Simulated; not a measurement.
# GeH4O (triplet): from Hartree-Fock to the top rungs at distance Ge1–H5 along a hydrogen transfer = 1.742 Å, cc-pVDZ, part 2 of 2

Gaussian basis; cc-pVDZ, core rule «outside noble gas», up to 15 orbitals frozen. The steps go on from the part before.

## 8. CCSDT(Q) on UHF

File in.yaml:

```yaml
crystal:
  periodic: [false, false, false]
  atoms:
    - {symbol: Ge, position_ang: [-0.563534, 0.000000, 0.000000]}
    - {symbol: H, position_ang: [-1.074984, 1.446599, 0.000000]}
    - {symbol: H, position_ang: [-1.074984, -0.723300, 1.252792]}
    - {symbol: H, position_ang: [-1.074984, -0.723299, -1.252792]}
    - {symbol: H, position_ang: [1.178466, 0.000000, 0.000000]}
    - {symbol: O, position_ang: [2.687466, 0.000000, 0.000000]}
basis:
  gaussian: {orbitals: cc-pVDZ}
magnetization: {spin_polarized: true, initial_magnetization: 2}
correlation: {method: ccsdt_q, electrons: outside_noble_gas}
```

Command:

```sh
> dft run in.yaml --threads 1 --pin off --events-out ev --progress --plain --max-ram 2393MiB
```

The program printed:

```text
Functional definition: HF
  name "HF"
  cite "Fock, Z. Phys. 61, 126 (1930) doi:10.1007/BF01340294"
  parent pbe
  exchange = exact_x
  correlation = 0
1148 factors; integrals over basis functions are off by at most 2.2e-7 eV
mean field evaluation 1: about -58567.5793 eV, gradient 1.3e1 eV
mean field evaluation 2: about -58567.6020 eV, gradient 1.3e1 eV
mean field evaluation 4: about -58569.5348 eV, gradient 3.3e0 eV
mean field evaluation 8: about -58569.8386 eV, gradient 6.0e-1 eV
mean field evaluation 16: about -58569.8476 eV, gradient 2.4e-6 eV
mean field evaluation 32: about -58569.8476 eV, gradient 1.7e-3 eV
mean field evaluation 64: about -58569.8476 eV, gradient 2.8e-6 eV
mean field evaluation 96: about -58569.8476 eV, gradient 2.0e-6 eV
mean field evaluation 128: about -58569.8380 eV, gradient 7.0e-1 eV
mean field evaluation 160: about -58568.0324 eV, gradient 1.3e1 eV
mean field evaluation 192: about -58569.8476 eV, gradient 2.1e-4 eV
mean field evaluation 224: about -58563.5839 eV, gradient 3.8e-2 eV
mean field -58569.84759644 eV, -2152.4021991006 hartree, gradient 2.5e-6 eV, S^2 2.036695; 10 other end points of the search recorded, 0 dependent functions left out
determinant -58569.84759644 eV, -2152.4021991006 hartree, with singles and doubles -58577.29172226 eV, -2152.6757656788 hartree
determinant -58569.27332510 eV, -2152.3810950182 hartree, with singles and doubles -58576.54039078 eV, -2152.6481547561 hartree
15 core orbitals not correlated: weight in the atoms' cores, before any rotation towards them, 0.999 or more for the frozen orbitals, at most 0.000 for the correlated occupied ones
reference -58569.84759644 eV, -2152.4021991006 hartree; 8, 6 occupied and 38, 40 virtual orbitals, 1148 factors
second order -6.16256051 eV of doubles, -0.00000000 eV of singles
cycle   1  -7.06265839 eV  change   -9.0e-1 eV  update   7.5e-2
cycle   2  -7.50166878 eV  change   -4.4e-1 eV  update   3.2e-2
cycle   3  -7.57342151 eV  change   -7.2e-2 eV  update   1.7e-2
cycle   4  -7.58490909 eV  change   -1.1e-2 eV  update   1.0e-2
cycle   5  -7.58958747 eV  change   -4.7e-3 eV  update   5.9e-3
cycle   6  -7.59454001 eV  change   -5.0e-3 eV  update   3.5e-3
cycle   7  -7.59620286 eV  change   -1.7e-3 eV  update   1.5e-3
cycle   8  -7.59692711 eV  change   -7.2e-4 eV  update   6.7e-4
cycle   9  -7.59725782 eV  change   -3.3e-4 eV  update   3.3e-4
cycle  10  -7.59707154 eV  change    1.9e-4 eV  update   1.8e-4
cycle  11  -7.59696057 eV  change    1.1e-4 eV  update   1.1e-4
cycle  12  -7.59702968 eV  change   -6.9e-5 eV  update   5.2e-5
cycle  13  -7.59704936 eV  change   -2.0e-5 eV  update   3.1e-5
cycle  14  -7.59709456 eV  change   -4.5e-5 eV  update   1.6e-5
cycle  15  -7.59710933 eV  change   -1.5e-5 eV  update   6.8e-6
cycle  16  -7.59711180 eV  change   -2.5e-6 eV  update   3.5e-6
cycle  17  -7.59711380 eV  change   -2.0e-6 eV  update   2.2e-6
cycle  18  -7.59711432 eV  change   -5.2e-7 eV  update   1.2e-6
perturbative correction -0.00719668 eV, -0.0002644731 hartree
Total energy: -58577.45190744 eV, -2152.6816523753 hartree
```

Run time: 89 s. Hardware: 1 thread of Intel Xeon Platinum 8375C at 2.90GHz, shared host; peak memory 0.73 GiB.

From the report: ⟨S²⟩ of the determinant 2.037 (pure triplet: 2.00); correlation -7.6043 eV; T1 0.020; largest double amplitude 0.06.

## 9. CASSCF and MRCISD+Q, 4 electrons in 4 orbitals

in.yaml: that of step 8 with these lines changed.

```diff
@@ -11,3 +11,3 @@
   gaussian: {orbitals: cc-pVDZ}
-magnetization: {spin_polarized: true, initial_magnetization: 2}
-correlation: {method: ccsdt_q, electrons: outside_noble_gas}
+magnetization: {spin_polarized: false, initial_magnetization: 2}
+correlation: {method: fic_mrcisd_q, electrons: outside_noble_gas, active_space: {window: {electrons: 4, orbitals: 4}}}
```

The command is unchanged.

The program printed:

```text
Functional definition: HF
  name "HF"
  cite "Fock, Z. Phys. 61, 126 (1930) doi:10.1007/BF01340294"
  parent pbe
  exchange = exact_x
  correlation = 0
624 factors; integrals over basis functions are off by at most 1.5e-3 eV
mean field evaluation 1: about -58566.5638 eV, gradient 1.7e1 eV
mean field evaluation 2: about -58566.5777 eV, gradient 1.7e1 eV
mean field evaluation 4: about -58569.0606 eV, gradient 3.9e0 eV
mean field evaluation 8: about -58569.5853 eV, gradient 9.0e-1 eV
mean field evaluation 16: about -58556.3454 eV, gradient 4.3e1 eV
mean field evaluation 32: about -58569.5966 eV, gradient 7.1e-5 eV
mean field evaluation 64: about -58569.5966 eV, gradient 1.3e-2 eV
mean field evaluation 96: about -58569.5854 eV, gradient 1.8e0 eV
mean field evaluation 128: about -58569.5965 eV, gradient 1.2e-1 eV
mean field evaluation 160: about -58569.5893 eV, gradient 1.0e0 eV
mean field -58569.59662563 eV, -2152.3929760933 hartree, gradient 1.8e-6 eV, S^2 2.000000; 11 other end points of the search recorded, 0 dependent functions left out
reference -58569.59662563 eV, -2152.3929760933 hartree; 23, 21 occupied and 38, 40 virtual orbitals, 624 factors
state -58570.18615053 eV, -2152.4146407339 hartree
contracted CI cycle   1: correlation 0.00000000 eV, 0.0000000000 hartree, residual 2.48e1 eV
contracted CI cycle   2: correlation -6.43967310 eV, -0.2366536215 hartree, residual 2.95e0 eV
contracted CI cycle   3: correlation -6.56400419 eV, -0.2412227046 hartree, residual 6.91e-1 eV
contracted CI cycle   4: correlation -6.57100064 eV, -0.2414798197 hartree, residual 1.52e-1 eV
contracted CI cycle   5: correlation -6.57136214 eV, -0.2414931046 hartree, residual 4.02e-2 eV
contracted CI cycle   6: correlation -6.57138749 eV, -0.2414940361 hartree, residual 1.23e-2 eV
contracted CI cycle   7: correlation -6.57139013 eV, -0.2414941329 hartree, residual 4.45e-3 eV
contracted CI cycle   8: correlation -6.57139045 eV, -0.2414941450 hartree, residual 1.67e-3 eV
state -58570.18615053 eV, -2152.4146407339 hartree; corrected -58577.35863255 eV, -2152.6782245865 hartree
Total energy: -58577.35863255 eV, -2152.6782245865 hartree
```

It took 19 s on 1 thread of Intel Xeon Platinum 8375C at 2.90GHz, shared host.

From the report: 18 determinants; active occupations 1.96, 1.00, 1.00, 0.04.

## 10. CASSCF and NEVPT2, 4 electrons in 4 orbitals

in.yaml: that of step 9 with these lines changed.

```diff
@@ -12,2 +12,2 @@
 magnetization: {spin_polarized: false, initial_magnetization: 2}
-correlation: {method: fic_mrcisd_q, electrons: outside_noble_gas, active_space: {window: {electrons: 4, orbitals: 4}}}
+correlation: {method: sc_nevpt2, electrons: outside_noble_gas, active_space: {window: {electrons: 4, orbitals: 4}}}
```

The command is unchanged.

The program printed:

```text
Functional definition: HF
  name "HF"
  cite "Fock, Z. Phys. 61, 126 (1930) doi:10.1007/BF01340294"
  parent pbe
  exchange = exact_x
  correlation = 0
624 factors; integrals over basis functions are off by at most 1.5e-3 eV
mean field evaluation 1: about -58566.5638 eV, gradient 1.7e1 eV
mean field evaluation 2: about -58566.5777 eV, gradient 1.7e1 eV
mean field evaluation 4: about -58569.0606 eV, gradient 3.9e0 eV
mean field evaluation 8: about -58569.5853 eV, gradient 9.0e-1 eV
mean field evaluation 16: about -58556.3454 eV, gradient 4.3e1 eV
mean field evaluation 32: about -58569.5966 eV, gradient 7.1e-5 eV
mean field evaluation 64: about -58569.5966 eV, gradient 1.3e-2 eV
mean field evaluation 96: about -58569.5854 eV, gradient 1.8e0 eV
mean field evaluation 128: about -58569.5965 eV, gradient 1.2e-1 eV
mean field evaluation 160: about -58569.5893 eV, gradient 1.0e0 eV
mean field -58569.59662563 eV, -2152.3929760933 hartree, gradient 1.8e-6 eV, S^2 2.000000; 11 other end points of the search recorded, 0 dependent functions left out
reference -58569.59662563 eV, -2152.3929760933 hartree; 23, 21 occupied and 38, 40 virtual orbitals, 624 factors
state -58570.18615053 eV, -2152.4146407339 hartree
state -58570.18615053 eV, -2152.4146407339 hartree; corrected -58576.13471950 eV, -2152.6332466115 hartree
Total energy: -58576.13471950 eV, -2152.6332466115 hartree
```

Wall time 19 s (1 thread of Intel Xeon Platinum 8375C at 2.90GHz, shared host).

From the report: 18 determinants; active occupations 1.96, 1.00, 1.00, 0.04.

## 11. The ladder

The yardstick is UCCSDT(Q), where the cluster series has nearly closed. Rows without a time come out of other runs: HF, MP2 and CCSD of CCSD(T), CCSDT of CCSDT(Q), CASSCF and MRCISD of the multireference runs.

Differences are taken before rounding.

| method | energy from the lowest RHF (meV) | from UCCSDT(Q) (meV) | time |
| --- | --- | --- | --- |
| RHF | 0.0 | +7855.3 |  |
| UHF | -250.8 | +7604.4 |  |
| RMP2 | -6373.5 | +1481.8 |  |
| UMP2 | -6413.3 | +1441.9 |  |
| CISD | -7025.9 | +829.4 | 19 s |
| RCCSD | -7692.4 | +162.9 |  |
| UCCSD | -7698.1 | +157.2 |  |
| RCCSD(T) | -7819.2 | +36.1 | 27 s |
| UCCSD(T) | -7821.0 | +34.3 | 19 s |
| BCCD(T) | -7819.1 | +36.2 | 21 s |
| RCCSDT | -7846.1 | +9.2 |  |
| UCCSDT | -7848.1 | +7.2 |  |
| RCCSDT(Q) | -7853.4 | +1.8 | 2 min |
| UCCSDT(Q) | -7855.3 | 0 | 89 s |
| CASSCF pair | -589.5 | +7265.8 |  |
| NEVPT2 pair | -6538.1 | +1317.2 | 19 s |
| MRCISD pair | -7160.9 | +694.4 |  |
| MRCISD+Q pair | -7762.0 | +93.3 | 19 s |

Among the levels timed on like hardware and quicker than the yardstick, those that no quicker one beats, quickest first: UCCSD(T) (19 s, +34.3 meV).

## 12. What came out

The summary covers parts 1 to 2.

| quantity | value |
| --- | --- |
| UCCSDT(Q) below the RHF energy | -7.8553 eV |
| RMP2 from UCCSDT(Q) | +1481.8 meV |
| UMP2 from UCCSDT(Q) | +1441.9 meV |
| RCCSD from UCCSDT(Q) | +162.9 meV |
| RCCSD(T) from UCCSDT(Q) | +36.1 meV |
| UCCSD(T) from UCCSDT(Q) | +34.3 meV |
| RCCSDT(Q) from UCCSDT(Q) | +1.8 meV |
| NEVPT2 pair from UCCSDT(Q) | +1317.2 meV |
| MRCISD+Q pair from UCCSDT(Q) | +93.3 meV |
| levels within 1 kcal/mol (43 meV) | RCCSD(T), UCCSD(T), BCCD(T), RCCSDT, UCCSDT, RCCSDT(Q) |
| T1 diagnostic | 0.033 |

What this shows: RCCSD(T) lands +36.1 meV from the yardstick (0.5 % of the correlation energy). Of the multireference levels listed MRCISD+Q pair comes nearest in total energy (+93.3 meV), which doesn't show that its space is the better one. These misses are within one basis, not against nature; the frozen cores of restricted and unrestricted runs differ, which can shift their rows.

For cost: UCCSD(T) gets within 34.3 meV in 19 s, where UCCSDT(Q) took 89 s.
